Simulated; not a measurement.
# Ge2O (singlet): wave-function methods side by side, cc-pVDZ

How much of the correlation energy of Ge2O (singlet) does each wave-function method recover here?

Method: cc-pVDZ, core rule «outside noble gas», up to 29 orbitals frozen; program: unnamed code, Gaussian basis.

The runs, in order: UHF; CCSD(T) on RHF; BCCD(T) on RHF; CISD; CCSDT(Q) on RHF; CCSDT(Q) on UHF; CASSCF and MRCISD+Q, 12 electrons in 11 orbitals; CASSCF and NEVPT2, 12 electrons in 11 orbitals.

31 further runs of the same task are left out: 22 that didn't finish, 9 set aside as unsound or not needed. Runs told in other sessions of the task aren't counted.

## Step 1: The system

The geometry is a PBE0/def2-TZVP stationary point (not a proven minimum). No spin-orbit coupling is included. The filled d shell of Ge may be among the frozen orbitals whatever the setting's name suggests.

3 atoms, charge 0, spin multiplicity 1.

Atoms are counted from 1 here; the program's logs count them from 0.

Bond lengths: Ge1–Ge2 2.384 Å, Ge2–O3 1.628 Å. Angles: Ge1–Ge2–O3 180.0°.

In the tables R marks a restricted determinant and U an unrestricted one; 'valence' is the active space of 12 electrons in 11 orbitals; energies count from the table's Hartree-Fock row.

## Step 2: UHF

File in.yaml:

```yaml
crystal:
  periodic: [false, false, false]
  atoms:
    - {symbol: Ge, position_ang: [0.000000, 0.000000, 2.131984]}
    - {symbol: Ge, position_ang: [0.000000, 0.000000, -0.251757]}
    - {symbol: O, position_ang: [0.000000, 0.000000, -1.880227]}
basis:
  gaussian: {orbitals: cc-pVDZ}
magnetization: {spin_polarized: true, initial_magnetization: 0}
hamiltonian: {xc: hf}
output: {orbitals: {seedname: orbitals}}
```

Started as:

```bash
$ dft run in.yaml --threads 1 --pin off --events-out ev --progress --plain --max-ram 2393MiB
```

The log of the run:

```text
Functional definition: HF
  name "HF"
  cite "Fock, Z. Phys. 61, 126 (1930) doi:10.1007/BF01340294"
  parent pbe
  exchange = exact_x
  correlation = 0
789 factors; integrals over basis functions are off by at most 5.9e-4 eV
mean field evaluation 1: about -114974.0174 eV, gradient 3.4e1 eV
mean field evaluation 2: about -114974.0277 eV, gradient 3.4e1 eV
mean field evaluation 4: about -114979.8376 eV, gradient 2.7e0 eV
mean field evaluation 8: about -114979.9428 eV, gradient 1.5e-3 eV
mean field evaluation 16: about -114980.8753 eV, gradient 3.8e-2 eV
mean field evaluation 32: about -114979.9381 eV, gradient 1.1e-1 eV
mean field evaluation 64: about -114979.2572 eV, gradient 1.0e1 eV
mean field evaluation 96: about -114976.5969 eV, gradient 7.0e0 eV
mean field evaluation 128: about -114980.7647 eV, gradient 2.7e0 eV
mean field evaluation 160: about -114978.8022 eV, gradient 4.9e0 eV
mean field evaluation 192: about -114973.8690 eV, gradient 1.0e1 eV
mean field evaluation 224: about -114979.8255 eV, gradient 2.7e0 eV
mean field evaluation 256: about -114980.8751 eV, gradient 1.6e-5 eV
mean field -114980.87508241 eV, -4225.4692224424 hartree, gradient 1.6e-5 eV, S^2 1.022868; 8 other end points of the search recorded, 0 dependent functions left out
reference -114980.87508241 eV, -4225.4692224424 hartree; 36, 36 occupied and 32, 32 virtual orbitals, 789 factors
Total energy: -114980.87508241 eV, -4225.4692224424 hartree
```

Wall time 15 s (1 thread of Arm Neoverse V1, shared host).

From the report: ⟨S²⟩ of the determinant 1.023 (pure singlet: 0.00). The determinant of HF (⟨S²⟩ 1.02) is far from a pure spin state, so its energy mixes those of several spin states; that is harmless only where they are near-degenerate.

The unrestricted solution breaks the spin symmetry, so the restricted determinant is unstable here.

## Step 3: CCSD(T) on RHF

Edit in.yaml of step 2 so:

```diff
@@ -8,4 +8,4 @@
   gaussian: {orbitals: cc-pVDZ}
-magnetization: {spin_polarized: true, initial_magnetization: 0}
-hamiltonian: {xc: hf}
-output: {orbitals: {seedname: orbitals}}
+magnetization: {spin_polarized: false}
+correlation: {method: ccsd_t, electrons: outside_noble_gas}
+output: {forces: true}
```

The command is unchanged.

The log of the run, cut to the lines that bear on the results:

```text
Functional definition: HF
  name "HF"
  cite "Fock, Z. Phys. 61, 126 (1930) doi:10.1007/BF01340294"
  parent pbe
[...]
789 factors; integrals over basis functions are off by at most 5.9e-4 eV
[...]
mean field -114979.94275985 eV, -4225.4349602200 hartree, gradient 2.7e-6 eV, S^2 0.000000; 5 other end points of the search recorded, 0 dependent functions left out; unrestricted orbitals would lower it
determinant -114979.94275985 eV, -4225.4349602200 hartree, with singles and doubles -114989.84201194 eV, -4225.7987510246 hartree
determinant -114965.82643488 eV, -4224.9161948457 hartree, with no singles and doubles
29 core orbitals not correlated: weight in the atoms' cores, before any rotation towards them, 0.991 or more for the frozen orbitals, at most 0.011 for the correlated occupied ones
reference -114979.94275985 eV, -4225.4349602200 hartree; 7, 7 occupied and 32, 32 virtual orbitals, 789 factors
second order -9.56866049 eV of doubles, -0.00000000 eV of singles
cycle   1  -9.90440665 eV  change   -5.2e-3 eV  update   5.9e-3
[...]
cycle  13  -9.90691896 eV  change    2.5e-6 eV  update   1.3e-6
perturbative correction -0.54760482 eV, -0.0201241058 hartree
[...]
Total energy: -114990.39728363 eV, -4225.8191568825 hartree
Atom 0 at     0.000000     0.000000     2.131984 Å, force     0.000000     0.000000     0.483677 eV/Å
Atom 1 at     0.000000     0.000000    -0.251757 Å, force     0.000000    -0.000000     1.295066 eV/Å
Atom 2 at     0.000000     0.000000    -1.880227 Å, force    -0.000000     0.000000    -1.778743 eV/Å
Dipole moment:     0.000000     0.000000     0.582242 e Å
```

Run time: 12 s. Hardware: 1 thread of Arm Neoverse V1, shared host.

From the report: correlation -10.4545 eV; T1 0.037; largest double amplitude 0.12.

## Step 4: BCCD(T) on RHF

Edit in.yaml of step 3 so:

```diff
@@ -9,3 +9,2 @@
 magnetization: {spin_polarized: false}
-correlation: {method: ccsd_t, electrons: outside_noble_gas}
-output: {forces: true}
+correlation: {method: bccd_t, electrons: outside_noble_gas}
```

Same command.

The log of the run, cut to the lines that bear on the results:

```text
Functional definition: HF
  name "HF"
  cite "Fock, Z. Phys. 61, 126 (1930) doi:10.1007/BF01340294"
  parent pbe
[...]
789 factors; integrals over basis functions are off by at most 5.9e-4 eV
[...]
mean field -114979.94275985 eV, -4225.4349602200 hartree, gradient 2.7e-6 eV, S^2 0.000000; 5 other end points of the search recorded, 0 dependent functions left out; unrestricted orbitals would lower it
determinant -114979.94275985 eV, -4225.4349602200 hartree, with singles and doubles -114989.84201194 eV, -4225.7987510246 hartree
determinant -114965.82643488 eV, -4224.9161948457 hartree, with no singles and doubles
29 core orbitals not correlated: weight in the atoms' cores, before any rotation towards them, 0.991 or more for the frozen orbitals, at most 0.011 for the correlated occupied ones
reference -114979.94275985 eV, -4225.4349602200 hartree; 7, 7 occupied and 32, 32 virtual orbitals, 789 factors
second order -9.56866049 eV of doubles, -0.00000000 eV of singles
cycle   1  -9.75685236 eV  change    1.4e-1 eV  update   4.8e-2
[...]
cycle  13  -9.81897663 eV  change   -9.0e-6 eV  update   9.3e-6
perturbative correction -0.64985457 eV, -0.0238817149 hartree
Total energy: -114990.41159105 eV, -4225.8196826706 hartree
```

Run time: 9 s. Hardware: 1 thread of Arm Neoverse V1, shared host.

From the report: correlation -10.4688 eV; largest double amplitude 0.12.

## Step 5: CISD

Edit in.yaml of step 4 so:

```diff
@@ -8,3 +8,2 @@
   gaussian: {orbitals: cc-pVDZ}
-magnetization: {spin_polarized: false}
-correlation: {method: bccd_t, electrons: outside_noble_gas}
+correlation: {active_space: {ras: {orbitals: [7, 0, 32], electrons: 14, max_holes: 2, max_particles: 2}, fixed_orbitals: true}}
```

Same command.

The log of the run, cut to the lines that bear on the results:

```text
Functional definition: HF
  name "HF"
  cite "Fock, Z. Phys. 61, 126 (1930) doi:10.1007/BF01340294"
  parent pbe
[...]
789 factors; integrals over basis functions are off by at most 5.9e-4 eV
[...]
mean field -114979.94275985 eV, -4225.4349602200 hartree, gradient 2.7e-6 eV, S^2 0.000000; 5 other end points of the search recorded, 0 dependent functions left out
reference -114979.94275985 eV, -4225.4349602200 hartree; 36, 36 occupied and 32, 32 virtual orbitals, 789 factors
state -114988.61663379 eV, -4225.7537192081 hartree
Total energy: -114988.61663379 eV, -4225.7537192081 hartree
```

Wall time 7.5 s (1 thread of Arm Neoverse V1, shared host).

From the report: 19,061 determinants.

## Step 6: CCSDT(Q) on RHF

Edit in.yaml of step 5 so:

```diff
@@ -8,2 +8,3 @@
   gaussian: {orbitals: cc-pVDZ}
-correlation: {active_space: {ras: {orbitals: [7, 0, 32], electrons: 14, max_holes: 2, max_particles: 2}, fixed_orbitals: true}}
+magnetization: {spin_polarized: false}
+correlation: {method: ccsdt_q, electrons: outside_noble_gas}
```

Launched as before.

The log of the run, cut to the lines that bear on the results:

```text
Functional definition: HF
  name "HF"
  cite "Fock, Z. Phys. 61, 126 (1930) doi:10.1007/BF01340294"
  parent pbe
[...]
1293 factors; integrals over basis functions are off by at most 1.5e-7 eV
[...]
mean field -114979.94297788 eV, -4225.4349682327 hartree, gradient 1.7e-6 eV, S^2 0.000000; 5 other end points of the search recorded, 0 dependent functions left out; unrestricted orbitals would lower it
determinant -114979.94297788 eV, -4225.4349682327 hartree, with singles and doubles -114989.84223501 eV, -4225.7987592222 hartree
determinant -114965.82665003 eV, -4224.9162027525 hartree, with no singles and doubles
29 core orbitals not correlated: weight in the atoms' cores, before any rotation towards them, 0.991 or more for the frozen orbitals, at most 0.011 for the correlated occupied ones
reference -114979.94297788 eV, -4225.4349682327 hartree; 7, 7 occupied and 32, 32 virtual orbitals, 1293 factors
second order -9.56867934 eV of doubles, -0.00000000 eV of singles
cycle   1  -9.12857399 eV  change    4.4e-1 eV  update   2.2e-1
[...]
cycle  34  -10.53497302 eV  change    5.5e-7 eV  update   7.2e-7
perturbative correction -0.15175833 eV, -0.0055770158 hartree
Total energy: -114990.62970923 eV, -4225.8276983660 hartree
```

Run time: 27 s. Hardware: 1 thread of Arm Neoverse V1, shared host; peak memory 0.28 GiB.

From the report: correlation -10.6867 eV; T1 0.038; largest double amplitude 0.47.

## Step 7: CCSDT(Q) on UHF

Edit in.yaml of step 6 so:

```diff
@@ -8,3 +8,3 @@
   gaussian: {orbitals: cc-pVDZ}
-magnetization: {spin_polarized: false}
+magnetization: {spin_polarized: true, initial_magnetization: 0}
 correlation: {method: ccsdt_q, electrons: outside_noble_gas}
```

Launched as before.

The log of the run, cut to the lines that bear on the results:

```text
Functional definition: HF
  name "HF"
  cite "Fock, Z. Phys. 61, 126 (1930) doi:10.1007/BF01340294"
  parent pbe
[...]
1293 factors; integrals over basis functions are off by at most 1.5e-7 eV
[...]
mean field -114980.87530820 eV, -4225.4692307399 hartree, gradient 1.8e-6 eV, S^2 1.022868; 19 other end points of the search recorded, 0 dependent functions left out
determinant -114980.87530820 eV, -4225.4692307399 hartree, with singles and doubles -114990.37550845 eV, -4225.8183566596 hartree
determinant -114979.98043822 eV, -4225.4363448746 hartree, with singles and doubles -114989.75518680 eV, -4225.7955602594 hartree
determinant -114979.94297788 eV, -4225.4349682327 hartree, with singles and doubles -114989.84417400 eV, -4225.7988304785 hartree
determinant -114978.01432714 eV, -4225.3640916253 hartree, with singles and doubles -114987.19290789 eV, -4225.7013982462 hartree
[...]
determinant -114980.87530820 eV, -4225.4692307399 hartree, with singles and doubles -114990.39090816 eV, -4225.8189225883 hartree
determinant -114979.94297788 eV, -4225.4349682327 hartree, with singles and doubles -114989.84990457 eV, -4225.7990410731 hartree
29 core orbitals not correlated: weight in the atoms' cores, before any rotation towards them, 0.988 or more for the frozen orbitals, at most 0.010 for the correlated occupied ones
reference -114980.87530820 eV, -4225.4692307399 hartree; 7, 7 occupied and 32, 32 virtual orbitals, 1293 factors
second order -9.20735101 eV of doubles, -0.00000000 eV of singles
cycle   1  -8.76779991 eV  change    4.4e-1 eV  update   2.1e-1
[...]
cycle  32  -10.22804555 eV  change    2.6e-7 eV  update   5.2e-7
perturbative correction -0.16922984 eV, -0.0062190820 hartree
WARN: the results are in doubt because among natural orbitals full CI differs from the method by +0.756 eV
Total energy: -114991.27258359 eV, -4225.8513235628 hartree
In doubt: among natural orbitals full CI differs from the method by +0.756 eV
```

Run time: 3.8 min. Hardware: 1 thread of Arm Neoverse V1, shared host; peak memory 0.53 GiB.

From the report: ⟨S²⟩ of the determinant 1.023 (pure singlet: 0.00); correlation -10.3973 eV; T1 0.036; largest double amplitude 0.60. The determinant of CCSDT(Q) (⟨S²⟩ 1.02) is far from a pure spin state, so its energy mixes those of several spin states; high orders of coupled cluster remove much of that, low ones don't. Mind the lines of doubt at the end of the log.

## Step 8: CASSCF and MRCISD+Q, 12 electrons in 11 orbitals

Edit in.yaml of step 7 so:

```diff
@@ -8,3 +8,2 @@
   gaussian: {orbitals: cc-pVDZ}
-magnetization: {spin_polarized: true, initial_magnetization: 0}
-correlation: {method: ccsdt_q, electrons: outside_noble_gas}
+correlation: {method: fic_mrcisd_q, electrons: outside_noble_gas, active_space: {window: {electrons: 12, orbitals: 11}, shells: [{species: Ge, l: s, shell: 4}, {species: Ge, l: p, shell: 4}, {species: O, l: p, shell: 2}]}}
```

Same command.

The log of the run, cut to the lines that bear on the results:

```text
Functional definition: HF
  name "HF"
  cite "Fock, Z. Phys. 61, 126 (1930) doi:10.1007/BF01340294"
  parent pbe
[...]
1293 factors; integrals over basis functions are off by at most 1.5e-7 eV
[...]
mean field -114979.94297788 eV, -4225.4349682327 hartree, gradient 1.7e-6 eV, S^2 0.000000; 5 other end points of the search recorded, 0 dependent functions left out; unrestricted orbitals would lower it
reference -114979.94297788 eV, -4225.4349682327 hartree; 36, 36 occupied and 32, 32 virtual orbitals, 1293 factors
state -114984.29893361 eV, -4225.5950466530 hartree
contracted CI cycle   1: correlation 0.00000000 eV, 0.0000000000 hartree, residual 2.28e1 eV
contracted CI cycle   2: correlation -5.44708655 eV, -0.2001767386 hartree, residual 3.97e0 eV
contracted CI cycle   3: correlation -5.65188861 eV, -0.2077030753 hartree, residual 1.03e0 eV
[...]
contracted CI cycle   1: correlation 0.00000000 eV, 0.0000000000 hartree, residual 2.28e1 eV
contracted CI cycle   2: correlation -5.44708655 eV, -0.2001767386 hartree, residual 3.97e0 eV
contracted CI cycle   3: correlation -5.65188861 eV, -0.2077030753 hartree, residual 1.03e0 eV
contracted CI cycle   4: correlation -5.66527508 eV, -0.2081950191 hartree, residual 3.19e-1 eV
contracted CI cycle   5: correlation -5.66659625 eV, -0.2082435714 hartree, residual 9.54e-2 eV
contracted CI cycle   6: correlation -5.66671569 eV, -0.2082479605 hartree, residual 2.98e-2 eV
contracted CI cycle   7: correlation -5.66672725 eV, -0.2082483854 hartree, residual 9.44e-3 eV
contracted CI cycle   8: correlation -5.66672840 eV, -0.2082484278 hartree, residual 2.95e-3 eV
contracted CI cycle   9: correlation -5.66672851 eV, -0.2082484316 hartree, residual 8.34e-4 eV
state -114984.29893361 eV, -4225.5950466530 hartree; corrected -114990.48643174 eV, -4225.8224330151 hartree
Total energy: -114990.48643174 eV, -4225.8224330151 hartree
Checks for a lower state left out: starts, orbital_swaps
```

Run time: 64 s. Hardware: 1 thread of Arm Neoverse V1, shared host; peak memory 0.98 GiB.

From the report: 53,288 determinants; active occupations 1.99, 1.98, 1.95, 1.94, 1.94, 1.00, 1.00, 0.06, 0.06, 0.06, 0.02.

## Step 9: CASSCF and NEVPT2, 12 electrons in 11 orbitals

File in.yaml:

```yaml
crystal:
  periodic: [false, false, false]
  atoms:
    - {symbol: Ge, position_ang: [0.000000, 0.000000, 2.131984]}
    - {symbol: Ge, position_ang: [0.000000, 0.000000, -0.251757]}
    - {symbol: O, position_ang: [0.000000, 0.000000, -1.880227]}
basis:
  gaussian: {orbitals: cc-pVDZ}
correlation: {method: sc_nevpt2, electrons: outside_noble_gas, active_space: {window: {electrons: 12, orbitals: 11}, shells: [{species: Ge, l: s, shell: 4}, {species: Ge, l: p, shell: 4}, {species: O, l: p, shell: 2}]}}
```

Same command.

The log of the run, cut to the lines that bear on the results:

```text
Functional definition: HF
  name "HF"
  cite "Fock, Z. Phys. 61, 126 (1930) doi:10.1007/BF01340294"
  parent pbe
[...]
1293 factors; integrals over basis functions are off by at most 1.5e-7 eV
[...]
mean field -114979.94297788 eV, -4225.4349682327 hartree, gradient 1.7e-6 eV, S^2 0.000000; 5 other end points of the search recorded, 0 dependent functions left out; unrestricted orbitals would lower it
reference -114979.94297788 eV, -4225.4349682327 hartree; 36, 36 occupied and 32, 32 virtual orbitals, 1293 factors
state -114984.29893361 eV, -4225.5950466530 hartree
state -114984.29893361 eV, -4225.5950466530 hartree; corrected -114989.29326474 eV, -4225.7785849369 hartree
Total energy: -114989.29326474 eV, -4225.7785849369 hartree
Checks for a lower state left out: starts, orbital_swaps
```

Wall time 50 s (1 thread of Arm Neoverse V1, shared host); peak memory 0.34 GiB.

From the report: 53,288 determinants; active occupations 1.99, 1.98, 1.95, 1.94, 1.94, 1.00, 1.00, 0.06, 0.06, 0.06, 0.02.

## Step 10: Natural occupations

Natural occupations of the CASSCF valence state about the gap (report; correlated orbitals 3 to 11): 1.951, 1.943, 1.943, 1.004, 1.004, 0.059, 0.055, 0.055, 0.016. The count of effectively unpaired electrons, Σ n²(2 − n)², is 2.07; a single determinant of this spin has 0.

## Step 11: Misses and costs

No level here is safe as a reference; RCCSDT(Q) serves as a yardstick only. Rows without a time are mean-field rows or come out of runs for another level: lower rungs of the coupled-cluster runs, CASSCF and MRCISD of the multireference runs, or the Hartree-Fock search. The times of RCCSD(T) include forces.

Differences are taken before rounding.

```csv
method,energy from the lowest RHF (kJ/mol),from RCCSDT(Q) (kJ/mol),time
RHF,0.0,+1031.1,
RMP2,-923.2,+107.9,
RCCSD,-955.9,+75.3,
RCCSD(T),-1008.7,+22.4,12 s
BCCD(T),-1010.1,+21.0,9 s
RCCSDT,-1016.5,+14.6,
RCCSDT(Q),-1031.1,0,27 s
CASSCF valence,-420.3,+610.8,
NEVPT2 valence,-902.2,+128.9,50 s
MRCISD valence,-967.1,+64.1,
MRCISD+Q valence,-1017.3,+13.8,64 s
```

Among the levels timed on like hardware and quicker than the yardstick, those that no quicker one beats, quickest first: BCCD(T) (9 s, +21.0 kJ/mol).

Not comparable, so not listed: CISD; CCSDT(Q) on UHF (they don't share determinant, frozen orbitals or solution with the rows shown, or repeat one).

With the free atoms at the same levels and basis (separate runs), the atomisation energy is 5.977 eV at RCCSDT(Q), 5.766 eV at RCCSD(T), 1.619 eV at RHF.

## Step 12: Outcome

| quantity | value |
| --- | --- |
| RCCSDT(Q) from the RHF energy | -10.6869 eV |
| RMP2 from RCCSDT(Q) | +107.9 kJ/mol |
| RCCSD from RCCSDT(Q) | +75.3 kJ/mol |
| RCCSD(T) from RCCSDT(Q) | +22.4 kJ/mol |
| NEVPT2 valence from RCCSDT(Q) | +128.9 kJ/mol |
| MRCISD+Q valence from RCCSDT(Q) | +13.8 kJ/mol |
| T1 diagnostic | 0.037 |
| effectively unpaired electrons | 2.07 |

RCCSD(T) lands +22.4 kJ/mol from the yardstick (2.2 % of the correlation energy). With 2.1 effectively unpaired electrons against 0 the state is strongly multireference. Warnings: restricted reference is unstable; spin contamination; large T1 diagnostic.
